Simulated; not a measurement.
# AlH8NO2Si2: single points with varied inputs

Aim: run AlH8NO2Si2 under a spread of inputs, and see what each costs and gives.

Program: an electronic-structure code, Gaussian basis. Level of theory: the settings change from run to run. These are calculated values, not measurements.

### Step 1. The geometry

An earlier PBE0-D4 in a triple-zeta def2 set relaxation fixed the geometry.

SMILES `[NH2][Al]([O][SiH3])[O][SiH3]`, 14 atoms, charge 0, spin multiplicity 1.

Atoms are counted from 1 here; the program's logs count them from 0.

Bond lengths: N1–Al2 1.752 Å, N1–H7 1.006 Å, N1–H8 1.006 Å, Al2–O3 1.679 Å, Al2–O5 1.679 Å, O3–Si4 1.622 Å, Si4–H9 1.487 Å, Si4–H10 1.489 Å, Si4–H11 1.488 Å, O5–Si6 1.622 Å, Si6–H12 1.488 Å, Si6–H13 1.487 Å, Si6–H14 1.489 Å. Angles: Al2–N1–H7 124.5°, Al2–N1–H8 124.6°, H7–N1–H8 110.9°, N1–Al2–O3 119.7°, N1–Al2–O5 119.7°, O3–Al2–O5 120.6°, Al2–O3–Si4 162.7°, O3–Si4–H9 109.9°, O3–Si4–H10 110.9°, O3–Si4–H11 109.9°, H9–Si4–H10 108.6°, H9–Si4–H11 108.7°, H10–Si4–H11 108.6°, Al2–O5–Si6 162.8°, O5–Si6–H12 110.0°, O5–Si6–H13 109.9°, O5–Si6–H14 110.9°, H12–Si6–H13 108.7° and more.

### Step 2. r2SCAN/aug-pcseg-2

Set apart from the defaults: D3(BJ) with three-body dispersion, relativity set to scalar, high accuracy.

Input file in.yaml:

```yaml
crystal:
  periodic: [false, false, false]
  atoms:
    - {symbol: N, position_ang: [-0.960350, -1.279464, -2.208282]}
    - {symbol: Al, position_ang: [-0.345654, -0.458687, -0.787960]}
    - {symbol: O, position_ang: [-0.131420, -1.315048, 0.639927]}
    - {symbol: Si, position_ang: [0.231292, -1.704960, 2.171993]}
    - {symbol: O, position_ang: [0.024666, 1.176739, -0.866435]}
    - {symbol: Si, position_ang: [0.500605, 2.677776, -0.477663]}
    - {symbol: H, position_ang: [-1.204281, -2.254584, -2.241923]}
    - {symbol: H, position_ang: [-1.117342, -0.839052, -3.098695]}
    - {symbol: H, position_ang: [-0.972574, -2.248893, 2.855497]}
    - {symbol: H, position_ang: [0.707832, -0.512655, 2.925299]}
    - {symbol: H, position_ang: [1.300860, -2.738534, 2.192877]}
    - {symbol: H, position_ang: [1.735199, 3.030007, -1.228988]}
    - {symbol: H, position_ang: [-0.566147, 3.653719, -0.826605]}
    - {symbol: H, position_ang: [0.784512, 2.784437, 0.979757]}
basis:
  gaussian: {orbitals: aug-pcseg-2}
hamiltonian: {xc: {name: r2SCAN}, dispersion: d3bjatm, pseudopotentials: {relativity: scalar}}
accuracy: high
output: {forces: true}
```

On the command line:

```bash
dft run in.yaml --threads 4 --pin off --events-out ev --progress --plain --max-ram 11315MiB
```

The log of the run, cut to the lines that bear on the results:

```text
Functional definition: r2SCAN
  name "r2SCAN"
  cite "Furness, Kaplan, Ning, Perdew & Sun, J. Phys. Chem. Lett. 11, 8208 (2020) doi:10.1021/acs.jpclett.0c02405"
  cite "Furness, Kaplan, Ning, Perdew & Sun, J. Phys. Chem. Lett. 11, 9248 (2020) doi:10.1021/acs.jpclett.0c03077"
  parent r2scan
[...]
7383 factors; integrals over basis functions are off by at most 4.2e-9 eV
[...]
mean field -28116.26258260 eV, -1033.2535920231 hartree, gradient 2.2e-8 eV, S^2 0.000000; 0 other end points of the search recorded, 0 dependent functions left out
[...]
reference -28116.26258624 eV, -1033.2535921571 hartree; 36, 36 occupied and 436, 436 virtual orbitals, 7383 factors
Total energy: -28116.35128513 eV, -1033.2568517812 hartree
Relativity: scalar
Atom 0 at    -0.960350    -1.279464    -2.208282 Å, force     0.023646     0.031657     0.056679 eV/Å
Atom 1 at    -0.345654    -0.458687    -0.787960 Å, force     0.008071     0.009596     0.017082 eV/Å
Atom 2 at    -0.131420    -1.315048     0.639927 Å, force    -0.002085    -0.006481    -0.003252 eV/Å
Atom 3 at     0.231292    -1.704960     2.171993 Å, force     0.010679    -0.019981     0.049571 eV/Å
Atom 4 at     0.024666     1.176739    -0.866435 Å, force    -0.001732     0.000595    -0.007641 eV/Å
Atom 5 at     0.500605     2.677776    -0.477663 Å, force     0.014989     0.051713     0.006119 eV/Å
Atom 6 at    -1.204281    -2.254584    -2.241923 Å, force    -0.011996     0.001203    -0.040610 eV/Å
Atom 7 at    -1.117342    -0.839052    -3.098695 Å, force    -0.013359    -0.034473    -0.018448 eV/Å
Atom 8 at    -0.972574    -2.248893     2.855497 Å, force     0.056229     0.023555    -0.025596 eV/Å
Atom 9 at     0.707832    -0.512655     2.925299 Å, force    -0.020086    -0.055235    -0.027984 eV/Å
Atom 10 at     1.300860    -2.738534     2.192877 Å, force    -0.048265     0.045937     0.004888 eV/Å
Atom 11 at     1.735199     3.030007    -1.228988 Å, force    -0.055096    -0.010280     0.035517 eV/Å
Atom 12 at    -0.566147     3.653719    -0.826605 Å, force     0.050307    -0.038953     0.017580 eV/Å
Atom 13 at     0.784512     2.784437     0.979757 Å, force    -0.011301     0.001146    -0.063905 eV/Å
Dipole moment:    -0.113075    -0.149519    -0.259149 e Å
```

Run time: 2.2 min. Hardware: 4 threads of Arm Neoverse V1, shared host; peak memory 8.9 GiB.

Largest force 0.069 eV/Å, dipole 1.54 D.

### Step 3. wB97/STO-3G

Options: charge -1, multiplicity 2, high accuracy.

in.yaml, as its differences from that of step 2:

```diff
@@ -18,5 +18,6 @@
 basis:
-  gaussian: {orbitals: aug-pcseg-2}
-hamiltonian: {xc: {name: r2SCAN}, dispersion: d3bjatm, pseudopotentials: {relativity: scalar}}
+  gaussian: {orbitals: STO-3G}
+total_charge: -1
+magnetization: {spin_polarized: true, initial_magnetization: 1}
+hamiltonian: {xc: {name: wB97}}
 accuracy: high
-output: {forces: true}
```

The command is unchanged.

The log of the run, cut to the lines that bear on the results:

```text
Functional definition: wB97
  name "wB97"
  cite "Chai & Head-Gordon, J. Chem. Phys. 128, 084106 (2008) doi:10.1063/1.2834918"
  cite "Becke, J. Chem. Phys. 107, 8554 (1997) doi:10.1063/1.475007"
[...]
  # The coefficients of nought are those of the uniform gas.
[...]
      + integral(e_c_pw_opposite_spin*poly(b97_u_opposite, 1, cos1, cos2, cos3, cos4))
1025 factors; integrals over basis functions are off by at most 4.0e-8 eV
452 factors; integrals over basis functions are off by at most 1.5e-9 eV
[...]
mean field -27720.55517093 eV, -1018.7116128644 hartree, gradient 7.6e-8 eV, S^2 0.754438; 2 other end points of the search recorded, 0 dependent functions left out
reference -27720.55516998 eV, -1018.7116128295 hartree; 37, 36 occupied and 13, 14 virtual orbitals, 1025 factors
Total energy: -27720.55516998 eV, -1018.7116128295 hartree
```

Wall time 16 s (4 threads of Arm Neoverse V1, shared host); peak memory 0.99 GiB.

⟨S²⟩ 0.754.

### Step 4. revPBE/def2-SVPD

This run has atoms shaken by 0.03 Å, D4 dispersion.

Input file in.yaml:

```yaml
crystal:
  periodic: [false, false, false]
  atoms:
    - {symbol: N, position_ang: [-0.933254, -1.205880, -2.256321]}
    - {symbol: Al, position_ang: [-0.347861, -0.411986, -0.737421]}
    - {symbol: O, position_ang: [-0.108406, -1.276683, 0.589985]}
    - {symbol: Si, position_ang: [0.243805, -1.670407, 2.155593]}
    - {symbol: O, position_ang: [0.059291, 1.202349, -0.880559]}
    - {symbol: Si, position_ang: [0.472693, 2.712376, -0.403947]}
    - {symbol: H, position_ang: [-1.162810, -2.226464, -2.239990]}
    - {symbol: H, position_ang: [-1.073256, -0.897285, -3.097118]}
    - {symbol: H, position_ang: [-0.969541, -2.269169, 2.836366]}
    - {symbol: H, position_ang: [0.712479, -0.518498, 2.933415]}
    - {symbol: H, position_ang: [1.301195, -2.748448, 2.206634]}
    - {symbol: H, position_ang: [1.690404, 3.020495, -1.170050]}
    - {symbol: H, position_ang: [-0.604374, 3.667242, -0.850221]}
    - {symbol: H, position_ang: [0.737318, 2.770285, 0.942881]}
basis:
  gaussian: {orbitals: def2-SVPD}
hamiltonian: {xc: {name: revPBE}, dispersion: d4}
output: {forces: true}
```

Same command.

The log of the run, cut to the lines that bear on the results:

```text
Functional definition: revPBE
  name "revPBE"
  cite "Zhang & Yang, Phys. Rev. Lett. 80, 890 (1998) doi:10.1103/PhysRevLett.80.890"
  cite "Perdew, Burke & Ernzerhof, Phys. Rev. Lett. 77, 3865 (1996) doi:10.1103/PhysRevLett.77.3865"
[...]
1742 factors; their error is unknown
[...]
mean field -28053.96508510 eV, -1030.9642012169 hartree, gradient 2.0e-5 eV, S^2 0.000000; 0 other end points of the search recorded, 0 dependent functions left out
[...]
reference -28053.96516873 eV, -1030.9642042903 hartree; 36, 36 occupied and 166, 166 virtual orbitals, 1742 factors
Total energy: -28054.81776814 eV, -1030.9955367408 hartree
Atom 0 at    -0.933254    -1.205880    -2.256321 Å, force     0.919692    -3.700279     7.133184 eV/Å
Atom 1 at    -0.347861    -0.411986    -0.737421 Å, force    -0.898537     0.631657    -4.137489 eV/Å
[...]
Atom 4 at     0.059291     1.202349    -0.880559 Å, force    -0.249284     0.072337    -0.090506 eV/Å
Atom 5 at     0.472693     2.712376    -0.403947 Å, force    -0.480814     0.650146    -2.774828 eV/Å
Atom 6 at    -1.162810    -2.226464    -2.239990 Å, force     0.230886     0.967652     0.092114 eV/Å
Atom 7 at    -1.073256    -0.897285    -3.097118 Å, force    -1.019614     2.798655    -6.496097 eV/Å
Atom 8 at    -0.969541    -2.269169     2.836366 Å, force     0.039578     0.181466    -0.125371 eV/Å
Atom 9 at     0.712479    -0.518498     2.933415 Å, force     0.183299     0.608538     0.254025 eV/Å
Atom 10 at     1.301195    -2.748448     2.206634 Å, force     0.001852     0.142044    -0.123615 eV/Å
Atom 11 at     1.690404     3.020495    -1.170050 Å, force     0.592916     0.375848    -0.198983 eV/Å
Atom 12 at    -0.604374     3.667242    -0.850221 Å, force    -0.010686     0.070075     0.219474 eV/Å
Atom 13 at     0.737318     2.770285     0.942881 Å, force     0.430854     0.225732     2.918522 eV/Å
Dipole moment:    -0.093805    -0.112873     0.027743 e Å
```

Wall time 3.6 s (4 threads of Arm Neoverse V1, shared host).

Largest force 8.088 eV/Å, dipole 0.72 D.

### Step 5. B3LYP/cc-pVDZ

Input file in.yaml:

```yaml
crystal:
  periodic: [false, false, false]
  atoms:
    - {symbol: N, position_ang: [-0.960350, -1.279464, -2.208282]}
    - {symbol: Al, position_ang: [-0.345654, -0.458687, -0.787960]}
    - {symbol: O, position_ang: [-0.131420, -1.315048, 0.639927]}
    - {symbol: Si, position_ang: [0.231292, -1.704960, 2.171993]}
    - {symbol: O, position_ang: [0.024666, 1.176739, -0.866435]}
    - {symbol: Si, position_ang: [0.500605, 2.677776, -0.477663]}
    - {symbol: H, position_ang: [-1.204281, -2.254584, -2.241923]}
    - {symbol: H, position_ang: [-1.117342, -0.839052, -3.098695]}
    - {symbol: H, position_ang: [-0.972574, -2.248893, 2.855497]}
    - {symbol: H, position_ang: [0.707832, -0.512655, 2.925299]}
    - {symbol: H, position_ang: [1.300860, -2.738534, 2.192877]}
    - {symbol: H, position_ang: [1.735199, 3.030007, -1.228988]}
    - {symbol: H, position_ang: [-0.566147, 3.653719, -0.826605]}
    - {symbol: H, position_ang: [0.784512, 2.784437, 0.979757]}
basis:
  gaussian: {orbitals: cc-pVDZ}
hamiltonian: {xc: {name: B3LYP}}
output: {forces: true}
```

Launched as before.

The log of the run, cut to the lines that bear on the results:

```text
Functional definition: B3LYP
  name "B3LYP"
  cite "Stephens, Devlin, Chabalowski & Frisch, J. Phys. Chem. 98, 11623 (1994) doi:10.1021/j100096a001"
  cite "Becke, Phys. Rev. A 38, 3098 (1988) doi:10.1103/PhysRevA.38.3098"
  cite "Lee, Yang & Parr, Phys. Rev. B 37, 785 (1988) doi:10.1103/PhysRevB.37.785"
  cite "Vosko, Wilk & Nusair, Can. J. Phys. 58, 1200 (1980) doi:10.1139/p80-159"
[...]
1280 factors; integrals over basis functions are off by at most 1.2e-3 eV
[...]
mean field -28073.68087991 eV, -1031.6887433122 hartree, gradient 1.1e-5 eV, S^2 0.000000; 0 other end points of the search recorded, 0 dependent functions left out
[...]
reference -28073.68124384 eV, -1031.6887566864 hartree; 36, 36 occupied and 100, 100 virtual orbitals, 1280 factors
Total energy: -28073.68124384 eV, -1031.6887566864 hartree
[...]
Atom 4 at     0.024666     1.176739    -0.866435 Å, force    -0.230408    -0.377169    -0.467890 eV/Å
Atom 5 at     0.500605     2.677776    -0.477663 Å, force     0.430369     1.347576     0.344067 eV/Å
Atom 6 at    -1.204281    -2.254584    -2.241923 Å, force    -0.106052    -0.401794    -0.031677 eV/Å
Atom 7 at    -1.117342    -0.839052    -3.098695 Å, force    -0.070140     0.167177    -0.375474 eV/Å
Atom 8 at    -0.972574    -2.248893     2.855497 Å, force    -0.152833    -0.072629     0.102212 eV/Å
Atom 9 at     0.707832    -0.512655     2.925299 Å, force     0.064382     0.144493     0.114983 eV/Å
Atom 10 at     1.300860    -2.738534     2.192877 Å, force     0.141275    -0.136230     0.016920 eV/Å
Atom 11 at     1.735199     3.030007    -1.228988 Å, force     0.163477     0.059963    -0.092997 eV/Å
Atom 12 at    -0.566147     3.653719    -0.826605 Å, force    -0.134988     0.138916    -0.040463 eV/Å
Atom 13 at     0.784512     2.784437     0.979757 Å, force     0.040551     0.033756     0.188567 eV/Å
Dipole moment:    -0.117540    -0.154998    -0.268881 e Å
```

It took 2.6 s on 4 threads of Arm Neoverse V1, shared host.

Largest force 1.456 eV/Å, dipole 1.59 D.

[end of part 1 of 2]
